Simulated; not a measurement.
# MgSe: LDA, GGA and meta-GGA on one cell

How much do pressure and electronic structure of MgSe hang on the functional? The cell is held and solved under LDA, PBEsol, r²SCAN. Some runs scale the volume too.

The COD entry's cell or inner coordinates are ideal or old and differ from later refinements, so a difference from it is no clean test against experiment.

Program: an electronic-structure code. Level of theory: DFT, scalar-relativistic, functionals as named in each step. These are calculated values, not measurements.

### 1 The system as given

Symmetry: Fm-3m, No. 225, cubic system. Conventional cell: a = 5.451 Å, b = 5.451 Å, c = 5.451 Å, α = 90.00°, β = 90.00°, γ = 90.00°. Mg (site symmetry m-3m) has 6 Se at 2.73 Å as nearest neighbours. Around Se (site symmetry m-3m) lie 6 Mg at 2.73 Å.

As a file:

```cif
data_structure
_symmetry_space_group_name_H-M 'Fm-3m'
_symmetry_Int_Tables_number 225
_cell_length_a 5.4510
_cell_length_b 5.4510
_cell_length_c 5.4510
_cell_angle_alpha 90.000
_cell_angle_beta 90.000
_cell_angle_gamma 90.000
_cell_volume 161.97
loop_
_atom_site_label
_atom_site_type_symbol
_atom_site_symmetry_multiplicity
_atom_site_Wyckoff_symbol
_atom_site_fract_x
_atom_site_fract_y
_atom_site_fract_z
_atom_site_occupancy
Mg1 Mg 4 a 0.00000 0.00000 0.00000 1
Se1 Se 4 b 0.50000 0.00000 0.00000 1
```

The file gives the conventional cell by its symmetry; the runs use the cell typed in the input.

Atoms are numbered in the order of the input: Mg1, Se2.

### 2 LDA, LAPW

Contents of input.yaml:

```yaml
crystal:
  lattice:
    - [0.0, 2.7255, 2.7255]
    - [2.7255, 0.0, 2.7255]
    - [2.7255, 2.7255, 0.0]
  atoms:
    - { symbol: Mg, position: [0.0, 0.0, 0.0] }
    - { symbol: Se, position: [0.5, 0.5, 0.5] }
kpoints:
  mp_grid: { grid: [8, 8, 8] }
  band_path:
    path:
      - [0.0, 0.0, 0.0]
      - [0.5, 0.0, 0.5]
      - [0.625, 0.25, 0.625]
      - [0.375, 0.375, 0.75]
      - [0.0, 0.0, 0.0]
      - [0.5, 0.5, 0.5]
      - [0.5, 0.25, 0.75]
      - [0.5, 0.0, 0.5]
    npoints: 5
scf:
  occupations: { method: fermi_dirac, width: 0.02 }
hamiltonian:
  xc: lda
  pseudopotentials: { kind: all_electron, lapw: { basis_error: 0.0005 } }
output:
  forces: true
  stress: true
  eigenvalues: true
```

Log (excerpt; [...] marks lines left out):

```text
LAPW: plane waves up to 7.439 Å⁻¹, error target 5.0e-4 eV per atom; small_component_spin mean_spin; Mg in spheres of 1.297 Å, 10 of its electrons in bands, Dirac shells []; Se in spheres of 1.428 Å, 24 of its electrons in bands, Dirac shells []
[...]
Pseudopotentials: kind: all_electron
Pseudopotential: Mg, LAPW, valence charge 10, Koelling and Harmon's equation, gaussian nucleus
Pseudopotential: Se, LAPW, valence charge 24, Koelling and Harmon's equation, gaussian nucleus
Functional definition: SPW92
[...]
Crystal: 2 atoms, lattice volume = 40.492 Å³
Basis set: ecut = 210.8411831243854 eV, 283 PW (Γ), exchange–correlation at level 2
Bands: 21, of which v1, the nominal top of the filled ones, is band 17 counted from 1 (16 counted from 0)
Symmetry: 48 space group operations
Space group: Fm-3m (ITA 225), of the structure as read, at distance tolerance 3.4e-5 Å
k-points: 29 of 512
[...]
SCF iter   1: F=—  HF=-71472.111388 eV  |F-HF|=—  |Δ(HF+E_count)|=         —  Δρ=3.12e-2  dr2=7.35e-1  ethr=2.16e-3  ⟨swp⟩=2.0  Hψ=3996  notcnv=0
[...]
SCF iter   7: F=-71471.783401 eV  HF=-71471.783401 eV  |F-HF|=1.75e-10  |Δ(HF+E_count)|=   8.66e-8  Δρ=8.74e-7  dr2=1.97e-10  ethr=1.21e-10  ⟨swp⟩=2.2  Hψ=1750  notcnv=0
[...]
NSCF: frozen V_eff on 36 k-points
SCF converged after 7 iterations
Free energy (F): -71471.783401 eV
[...]
E sigma→0 (E₀):  -71471.783401 eV
Fermi energy:    8.555869 eV
[...]
--- Forces (eV/Å), atoms counted from 1 ---
  atom   1  Mg    -0.00000000    -0.00000000     0.00000000
  atom   2  Se     0.00000000    -0.00000000     0.00000000
[...]
--- Stress (GPa, compression-positive) ---
       -2.103947      -0.000000       0.000000
       -0.000000      -2.103947       0.000000
        0.000000       0.000000      -2.103947
  P = ⅓ Tr σ = -2.1039 GPa (-21.039 kbar)
--- Band table (eV; the first three rows and the last of 29) ---
  k-point 0: bands = ["-197.8208", "-137.8583", "-137.8583", "-137.8583", "-66.8779", "-38.6273", "-38.6273", "-38.6206", "-38.6206", "-38.6206", "-34.2946", "-34.2946", "-34.2946", "-5.2725", "7.7235", "7.7235", "7.7235", "10.1022", "15.1081", "15.1081", "15.1081"]
[...]
```

Wall time 7.9 s (1 thread, shared host).

Result: pressure -2.10 GPa; gap 1.66 eV, indirect from Γ to X.

### 3 LDA, PAW

input.yaml, as its differences from that of step 2:

```diff
@@ -25,3 +25,3 @@
   xc: lda
-  pseudopotentials: { kind: all_electron, lapw: { basis_error: 0.0005 } }
+  pseudopotentials: { kind: paw }
 output:
@@ -30 +30,2 @@
   eigenvalues: true
+  efg: { contact_densities: true }
```

Log:

```text
Engine: dft
Pseudopotentials: kind: paw
Pseudopotential: Mg, paw, valence charge 10, recommended cutoff 420 eV (normal)
Pseudopotential: Se, paw, valence charge 16, recommended cutoff 420 eV (normal)
Functional definition: SPW92
  exchange = slater_x
  correlation = pw_c
Crystal: 2 atoms, lattice volume = 40.492 Å³
Basis set: ecut = 420 eV, 749 PW (Γ)
Bands: 17, of which v1, the nominal top of the filled ones, is band 13 counted from 1 (12 counted from 0)
Symmetry: 48 space group operations
Space group: Fm-3m (ITA 225), of the structure as read, at distance tolerance 3.4e-5 Å
k-points: 29 of 512
Non-local potential: Mg, projectors of the file, l = 0: 3, l = 1: 2, l = 2: 1
Non-local potential: Se, projectors of the file, l = 0: 2, l = 1: 2, l = 2: 3, l = 3: 1
PAW form: soft (Blöchl's): semilocal exchange-correlation on the pseudo side does not see the compensation charge
PAW frozen core: Mg, regenerated for the run's functional, and the local potential with it (the file was generated under x = pbe(κ = 0.804, μ = 0.2195149727645171), c = pbe(β = 0.06672455060314922))
PAW frozen core: Se, regenerated for the run's functional, and the local potential with it (the file was generated under x = pbe(κ = 0.804, μ = 0.2195149727645171), c = pbe(β = 0.06672455060314922))
PAW one-centre angular grid: Mg, 110 points (default); XC on 64 Gauss nodes
PAW one-centre angular grid: Se, 590 points (default); XC on 64 Gauss nodes
Initial density: superposition of atomic densities (neutral atoms: chi_scale 0, normalization atom), corrected by the library's trained network
Initial wavefunctions: pseudopotential atomic-orbital guess
Functional: x = slater, c = lda
SCF iter   1: F=—  HF=-7287.442779 eV  |F-HF|=—  |Δ(HF+E_count)|=         —  Δρ=5.92e-3  dr2=5.27e-3  ethr=1.77e-3  ⟨swp⟩=6.0  Hψ=2411  notcnv=0
preconditioner: auto → none  [insulator: Δε(μ)=1.658 eV  Ē_g=11.197 eV  σ=0.020 eV  W_gap=1.00  n_scr=14 (ndim 8)  ℏωp=16.5 eV  f_vac=0.000  D(μ)=0.00/eV (n_scr^D=0)  ε∞_Penn≈3.2]
SCF iter   2: F=—  HF=-7287.438870 eV  |F-HF|=—  |Δ(HF+E_count)|=   3.91e-3  Δρ=2.29e-3  dr2=1.08e-3  ethr=2.03e-5  ⟨swp⟩=2.0  Hψ=1213  notcnv=0
SCF iter   3: F=—  HF=-7287.438471 eV  |F-HF|=—  |Δ(HF+E_count)|=   3.99e-4  Δρ=5.44e-4  dr2=8.11e-5  ethr=4.14e-6  ⟨swp⟩=2.0  Hψ=979  notcnv=0
SCF iter   4: F=—  HF=-7287.438439 eV  |F-HF|=—  |Δ(HF+E_count)|=   3.20e-5  Δρ=1.22e-4  dr2=4.43e-6  ethr=3.12e-7  ⟨swp⟩=2.0  Hψ=841  notcnv=0
SCF iter   5: F=—  HF=-7287.438437 eV  |F-HF|=—  |Δ(HF+E_count)|=   1.47e-6  Δρ=2.46e-5  dr2=2.30e-7  ethr=1.70e-8  ⟨swp⟩=2.0  Hψ=791  notcnv=0
SCF iter   6: F=-7287.438437 eV  HF=-7287.438437 eV  |F-HF|=1.46e-9  |Δ(HF+E_count)|=   3.68e-8  Δρ=3.96e-6  dr2=5.35e-9  ethr=3.85e-10  ⟨swp⟩=4.1  Hψ=1548  notcnv=0
SCF 1 converged in 6 iterations: F = -7287.438437 eV  dr2 = 5.35e-9
NSCF: frozen V_eff on 36 k-points
SCF converged after 6 iterations
Free energy (F): -7287.438437 eV
Harris-Foulkes:  -7287.438437 eV  (|F-HF|=1.46e-9)
Internal energy: -7287.438437 eV  (E = F + TS)
E sigma→0 (E₀):  -7287.438437 eV
Fermi energy:    8.338645 eV
--- Per-component energies (eV) ---
  E_band       = -707.632679
  E_kinetic    = 197.840949
  E_local      = -3831.693438  (includes V_loc(G=0)·N_el)
  E_nonlocal   = -494.077153
  E_hartree    = 1686.535034
  E_xc         = -133.994137
  E_vxc        = -138.024719  (∫ρ·V_xc dr)
  E_paw        = -2097.959038  (= ΣΔE_a)
  E_vpaw       = 185.249547  (= ΣTr[D̂ρ^β])
  E_aug_tail   = -0.000617  (compensation charges beyond the density's cutoff)
  E_ewald      = -2616.457878
  E_core_change = 2.367842  (= ΣΔE_core)
  E_smearing   = -0.000000  (= −TS)
  E_closure    = -0.000000  (closes the sum)
  Σ components = -7287.438437   (vs F -7287.438437, Δ=0.00e0)
--- Forces (eV/Å), atoms counted from 1 ---
  atom   1  Mg    -0.00000000     0.00000000    -0.00000000
  atom   2  Se    -0.00000000     0.00000000    -0.00000000
  max |Σ_I F_I| component: 3.22e-30 eV/Å
--- Stress (GPa, compression-positive) ---
       -2.127423       0.000000      -0.000000
       -0.000000      -2.127423       0.000000
        0.000000      -0.000000      -2.127423
  P = ⅓ Tr σ = -2.1274 GPa (-21.274 kbar)
--- PAW observables at the nuclei: V_zz in 10²¹ V/m², potentials from the cell's mean, atoms counted from 1 ---
  atom   1  Mg V_zz =    +0.000000   η = 0.0000   by run symmetry: forbidden
            electrostatic potential = -1100.835835 V   contact ρ = 7714.162649 e/Å³
  atom   2  Se V_zz =    -0.000000   η = 0.0000   by run symmetry: forbidden
            electrostatic potential = -4710.071792 V   contact ρ = 261615.637253 e/Å³
--- Band table (eV; the first three rows and the last of 29) ---
  k-point 0: bands = ["-67.1060", "-38.8859", "-38.8859", "-38.8794", "-38.8794", "-38.8794", "-34.5311", "-34.5311", "-34.5311", "-5.4890", "7.5065", "7.5065", "7.5065", "9.8841", "14.8890", "14.8890", "14.8890"]
  k-point 1: bands = ["-67.1059", "-38.8859", "-38.8859", "-38.8794", "-38.8793", "-38.8793", "-34.5317", "-34.5312", "-34.5312", "-5.3562", "6.2545", "7.4060", "7.4060", "10.8841", "14.5574", "15.1083", "15.1083"]
  k-point 2: bands = ["-67.1059", "-38.8860", "-38.8860", "-38.8793", "-38.8792", "-38.8792", "-34.5329", "-34.5312", "-34.5312", "-5.0006", "4.4539", "7.1885", "7.1885", "11.4836", "14.5085", "14.5085", "15.1654"]
  k-point 28: bands = ["-67.1058", "-38.8859", "-38.8858", "-38.8791", "-38.8791", "-38.8787", "-34.5334", "-34.5334", "-34.5323", "-4.0223", "4.1782", "4.1782", "4.9241", "11.9362", "14.3600", "15.0240", "15.0240"]
```

Wall time 4 s (1 thread, shared host).

This run gives: pressure -2.13 GPa; gap 1.66 eV, indirect from Γ to X.

### 4 LDA, LAPW, volume × 0.96

Contents of input.yaml:

```yaml
crystal:
  lattice:
    - [0.0, 2.6886644034, 2.6886644034]
    - [2.6886644034, 0.0, 2.6886644034]
    - [2.6886644034, 2.6886644034, 0.0]
  atoms:
    - { symbol: Mg, position: [0.0, 0.0, 0.0] }
    - { symbol: Se, position: [0.5, 0.5, 0.5] }
kpoints:
  mp_grid: { grid: [8, 8, 8] }
scf:
  occupations: { method: fermi_dirac, width: 0.02 }
hamiltonian:
  xc: lda
  pseudopotentials: { kind: all_electron, lapw: { basis_error: 0.0005 } }
output:
  forces: true
  stress: true
  eigenvalues: true
```

Log (excerpt; [...] marks lines left out):

```text
LAPW: plane waves up to 7.580 Å⁻¹, error target 5.0e-4 eV per atom; small_component_spin mean_spin; Mg in spheres of 1.279 Å, 10 of its electrons in bands, Dirac shells []; Se in spheres of 1.410 Å, 24 of its electrons in bands, Dirac shells []
[...]
Pseudopotentials: kind: all_electron
Pseudopotential: Mg, LAPW, valence charge 10, Koelling and Harmon's equation, gaussian nucleus
Pseudopotential: Se, LAPW, valence charge 24, Koelling and Harmon's equation, gaussian nucleus
Functional definition: SPW92
[...]
Crystal: 2 atoms, lattice volume = 38.872 Å³
Basis set: ecut = 218.9130174252023 eV, 283 PW (Γ), exchange–correlation at level 2
Bands: 21, of which v1, the nominal top of the filled ones, is band 17 counted from 1 (16 counted from 0)
Symmetry: 48 space group operations
Space group: Fm-3m (ITA 225), of the structure as read, at distance tolerance 3.4e-5 Å
k-points: 29 of 512
[...]
SCF iter   1: F=—  HF=-71472.105259 eV  |F-HF|=—  |Δ(HF+E_count)|=         —  Δρ=3.17e-2  dr2=7.05e-1  ethr=2.07e-3  ⟨swp⟩=2.0  Hψ=4001  notcnv=0
[...]
SCF iter   7: F=-71471.791608 eV  HF=-71471.791608 eV  |F-HF|=1.75e-10  |Δ(HF+E_count)|=   7.40e-8  Δρ=8.43e-7  dr2=1.66e-10  ethr=1.44e-10  ⟨swp⟩=2.1  Hψ=1744  notcnv=0
[...]
SCF converged after 7 iterations
Free energy (F): -71471.791608 eV
[...]
E sigma→0 (E₀):  -71471.791608 eV
Fermi energy:    9.136514 eV
[...]
--- Forces (eV/Å), atoms counted from 1 ---
  atom   1  Mg    -0.00000000     0.00000000    -0.00000000
  atom   2  Se     0.00000000    -0.00000000     0.00000000
[...]
--- Stress (GPa, compression-positive) ---
        0.579259       0.000000      -0.000000
        0.000000       0.579259      -0.000000
       -0.000000      -0.000000       0.579259
  P = ⅓ Tr σ = 0.5793 GPa (5.793 kbar)
--- Band table (eV; the first three rows and the last of 29) ---
[... band rows left out ...]
[...]
```

Run time: 5.2 s. Hardware: 1 thread, shared host.

Result: pressure 0.58 GPa; gap on the k mesh 1.73 eV.

### 5 LDA, PAW, volume × 0.96

input.yaml, as its differences from that of step 4:

```diff
@@ -14,3 +14,3 @@
   xc: lda
-  pseudopotentials: { kind: all_electron, lapw: { basis_error: 0.0005 } }
+  pseudopotentials: { kind: paw }
 output:
@@ -19 +19,2 @@
   eigenvalues: true
+  efg: { contact_densities: true }
```

Log:

```text
Engine: dft
Pseudopotentials: kind: paw
Pseudopotential: Mg, paw, valence charge 10, recommended cutoff 420 eV (normal)
Pseudopotential: Se, paw, valence charge 16, recommended cutoff 420 eV (normal)
Functional definition: SPW92
  exchange = slater_x
  correlation = pw_c
Crystal: 2 atoms, lattice volume = 38.872 Å³
Basis set: ecut = 420 eV, 749 PW (Γ)
Bands: 17, of which v1, the nominal top of the filled ones, is band 13 counted from 1 (12 counted from 0)
Symmetry: 48 space group operations
Space group: Fm-3m (ITA 225), of the structure as read, at distance tolerance 3.4e-5 Å
k-points: 29 of 512
Non-local potential: Mg, projectors of the file, l = 0: 3, l = 1: 2, l = 2: 1
Non-local potential: Se, projectors of the file, l = 0: 2, l = 1: 2, l = 2: 3, l = 3: 1
PAW form: soft (Blöchl's): semilocal exchange-correlation on the pseudo side does not see the compensation charge
PAW frozen core: Mg, regenerated for the run's functional, and the local potential with it (the file was generated under x = pbe(κ = 0.804, μ = 0.2195149727645171), c = pbe(β = 0.06672455060314922))
PAW frozen core: Se, regenerated for the run's functional, and the local potential with it (the file was generated under x = pbe(κ = 0.804, μ = 0.2195149727645171), c = pbe(β = 0.06672455060314922))
PAW one-centre angular grid: Mg, 110 points (default); XC on 64 Gauss nodes
PAW one-centre angular grid: Se, 590 points (default); XC on 64 Gauss nodes
Initial density: superposition of atomic densities (neutral atoms: chi_scale 0, normalization atom), corrected by the library's trained network
Initial wavefunctions: pseudopotential atomic-orbital guess
Functional: x = slater, c = lda
SCF iter   1: F=—  HF=-7287.451652 eV  |F-HF|=—  |Δ(HF+E_count)|=         —  Δρ=6.18e-3  dr2=5.33e-3  ethr=1.77e-3  ⟨swp⟩=6.0  Hψ=2410  notcnv=0
preconditioner: auto → none  [insulator: Δε(μ)=1.729 eV  Ē_g=11.445 eV  σ=0.020 eV  W_gap=1.00  n_scr=14 (ndim 8)  ℏωp=16.8 eV  f_vac=0.000  D(μ)=0.00/eV (n_scr^D=0)  ε∞_Penn≈3.2]
SCF iter   2: F=—  HF=-7287.447288 eV  |F-HF|=—  |Δ(HF+E_count)|=   4.36e-3  Δρ=2.33e-3  dr2=1.06e-3  ethr=2.05e-5  ⟨swp⟩=2.0  Hψ=1212  notcnv=0
SCF iter   3: F=—  HF=-7287.446903 eV  |F-HF|=—  |Δ(HF+E_count)|=   3.85e-4  Δρ=5.76e-4  dr2=7.93e-5  ethr=4.06e-6  ⟨swp⟩=2.0  Hψ=976  notcnv=0
SCF iter   4: F=—  HF=-7287.446873 eV  |F-HF|=—  |Δ(HF+E_count)|=   3.01e-5  Δρ=1.28e-4  dr2=4.29e-6  ethr=3.05e-7  ⟨swp⟩=2.0  Hψ=841  notcnv=0
SCF iter   5: F=—  HF=-7287.446871 eV  |F-HF|=—  |Δ(HF+E_count)|=   1.40e-6  Δρ=1.97e-5  dr2=1.19e-7  ethr=1.65e-8  ⟨swp⟩=2.0  Hψ=832  notcnv=0
SCF iter   6: F=-7287.446871 eV  HF=-7287.446871 eV  |F-HF|=4.98e-10  |Δ(HF+E_count)|=   9.83e-9  Δρ=3.51e-6  dr2=3.82e-9  ethr=3.85e-10  ⟨swp⟩=4.0  Hψ=1472  notcnv=0
SCF 1 converged in 6 iterations: F = -7287.446871 eV  dr2 = 3.82e-9
SCF converged after 6 iterations
Free energy (F): -7287.446871 eV
Harris-Foulkes:  -7287.446871 eV  (|F-HF|=4.98e-10)
Internal energy: -7287.446871 eV  (E = F + TS)
E sigma→0 (E₀):  -7287.446871 eV
Fermi energy:    8.910584 eV
--- Per-component energies (eV) ---
  E_band       = -694.574057
  E_kinetic    = 198.894663
  E_local      = -3773.605721  (includes V_loc(G=0)·N_el)
  E_nonlocal   = -494.200701
  E_hartree    = 1663.633860
  E_xc         = -134.537265
  E_vxc        = -138.728178  (∫ρ·V_xc dr)
  E_paw        = -2097.694725  (= ΣΔE_a)
  E_vpaw       = 185.796403  (= ΣTr[D̂ρ^β])
  E_aug_tail   = -0.000603  (compensation charges beyond the density's cutoff)
  E_ewald      = -2652.304222
  E_core_change = 2.367842  (= ΣΔE_core)
  E_smearing   = -0.000000  (= −TS)
  E_closure    = 0.000000  (closes the sum)
  Σ components = -7287.446871   (vs F -7287.446871, Δ=0.00e0)
--- Forces (eV/Å), atoms counted from 1 ---
  atom   1  Mg    -0.00000000     0.00000000    -0.00000000
  atom   2  Se     0.00000000    -0.00000000     0.00000000
  max |Σ_I F_I| component: 1.47e-29 eV/Å
--- Stress (GPa, compression-positive) ---
        0.552478      -0.000000      -0.000000
       -0.000000       0.552478      -0.000000
        0.000000      -0.000000       0.552478
  P = ⅓ Tr σ = 0.5525 GPa (5.525 kbar)
--- PAW observables at the nuclei: V_zz in 10²¹ V/m², potentials from the cell's mean, atoms counted from 1 ---
  atom   1  Mg V_zz =    +0.000000   η = 0.0000   by run symmetry: forbidden
            electrostatic potential = -1101.473664 V   contact ρ = 7714.236536 e/Å³
  atom   2  Se V_zz =    +0.000000   η = 0.0000   by run symmetry: forbidden
            electrostatic potential = -4710.597788 V   contact ρ = 261614.635993 e/Å³
--- Band table (eV; the first three rows and the last of 29) ---
  k-point 0: bands = ["-66.5090", "-38.3901", "-38.3901", "-38.3829", "-38.3829", "-38.3829", "-33.9351", "-33.9351", "-33.9351", "-5.1825", "8.0456", "8.0456", "8.0456", "10.7011", "15.4125", "15.4125", "15.4125"]
  k-point 1: bands = ["-66.5090", "-38.3902", "-38.3902", "-38.3828", "-38.3828", "-38.3828", "-33.9358", "-33.9351", "-33.9351", "-5.0398", "6.7670", "7.9358", "7.9358", "11.6814", "15.1142", "15.6567", "15.6567"]
  k-point 2: bands = ["-66.5089", "-38.3902", "-38.3902", "-38.3828", "-38.3826", "-38.3826", "-33.9374", "-33.9352", "-33.9352", "-4.6554", "4.8829", "7.6995", "7.6995", "12.1611", "15.1058", "15.1058", "15.9298"]
  k-point 28: bands = ["-66.5088", "-38.3902", "-38.3901", "-38.3826", "-38.3826", "-38.3820", "-33.9380", "-33.9380", "-33.9366", "-3.5798", "4.5308", "4.5308", "5.3392", "12.6338", "15.0479", "15.6241", "15.6241"]
```

Run time: 2.6 s. Hardware: 1 thread, shared host.

Result: pressure 0.55 GPa; gap on the k mesh 1.73 eV.

### 6 PBEsol, LAPW

Contents of input.yaml:

```yaml
crystal:
  lattice:
    - [0.0, 2.7255, 2.7255]
    - [2.7255, 0.0, 2.7255]
    - [2.7255, 2.7255, 0.0]
  atoms:
    - { symbol: Mg, position: [0.0, 0.0, 0.0] }
    - { symbol: Se, position: [0.5, 0.5, 0.5] }
kpoints:
  mp_grid: { grid: [8, 8, 8] }
  band_path:
    path:
      - [0.0, 0.0, 0.0]
      - [0.5, 0.0, 0.5]
      - [0.625, 0.25, 0.625]
      - [0.375, 0.375, 0.75]
      - [0.0, 0.0, 0.0]
      - [0.5, 0.5, 0.5]
      - [0.5, 0.25, 0.75]
      - [0.5, 0.0, 0.5]
    npoints: 5
scf:
  occupations: { method: fermi_dirac, width: 0.02 }
hamiltonian:
  xc: pbesol
  pseudopotentials: { kind: all_electron, lapw: { basis_error: 0.0005 } }
output:
  forces: true
  stress: true
  eigenvalues: true
```

Log (excerpt; [...] marks lines left out):

```text
LAPW: plane waves up to 7.431 Å⁻¹, error target 5.0e-4 eV per atom; small_component_spin mean_spin; Mg in spheres of 1.297 Å, 10 of its electrons in bands, Dirac shells []; Se in spheres of 1.429 Å, 24 of its electrons in bands, Dirac shells []
[...]
Pseudopotentials: kind: all_electron
Pseudopotential: Mg, LAPW, valence charge 10, Koelling and Harmon's equation, gaussian nucleus
Pseudopotential: Se, LAPW, valence charge 24, Koelling and Harmon's equation, gaussian nucleus
Functional definition: PBEsol
[...]
Crystal: 2 atoms, lattice volume = 40.492 Å³
Basis set: ecut = 210.39607707842734 eV, 283 PW (Γ), exchange–correlation at level 2
Bands: 21, of which v1, the nominal top of the filled ones, is band 17 counted from 1 (16 counted from 0)
Symmetry: 48 space group operations
Space group: Fm-3m (ITA 225), of the structure as read, at distance tolerance 3.4e-5 Å
k-points: 29 of 512
[...]
the basis was enlarged: its passes take 225.3 KiB over the memory plan, 1 of 1 planned eigensolver slots
[...]
SCF iter   7: F=-71522.981643 eV  HF=-71522.981643 eV  |F-HF|=5.24e-10  |Δ(HF+E_count)|=   6.75e-8  Δρ=1.02e-6  dr2=3.57e-10  ethr=1.07e-10  ⟨swp⟩=3.0  Hψ=1793  notcnv=0
[...]
NSCF: frozen V_eff on 36 k-points
SCF converged after 7 iterations
Free energy (F): -71522.981643 eV
[...]
E sigma→0 (E₀):  -71522.981643 eV
Fermi energy:    8.775358 eV
[...]
--- Forces (eV/Å), atoms counted from 1 ---
  atom   1  Mg    -0.00000000     0.00000000    -0.00000000
  atom   2  Se     0.00000000     0.00000000     0.00000000
[...]
--- Stress (GPa, compression-positive) ---
       -0.056502      -0.000000      -0.000000
       -0.000000      -0.056502      -0.000000
       -0.000000      -0.000000      -0.056502
  P = ⅓ Tr σ = -0.0565 GPa (-0.565 kbar)
--- Band table (eV; the first three rows and the last of 29) ---
[... band rows left out ...]
[...]
```

Run time: 7.4 s. Hardware: 1 thread, shared host.

Read from it: pressure -0.06 GPa; gap 1.77 eV, indirect from Γ to X.

(Part 1 of 2 ends here.)

Hardware used for the timed runs behind this: one thread of Arm Neoverse V1 (where recorded). Some machines were shared, and the program was a development build.
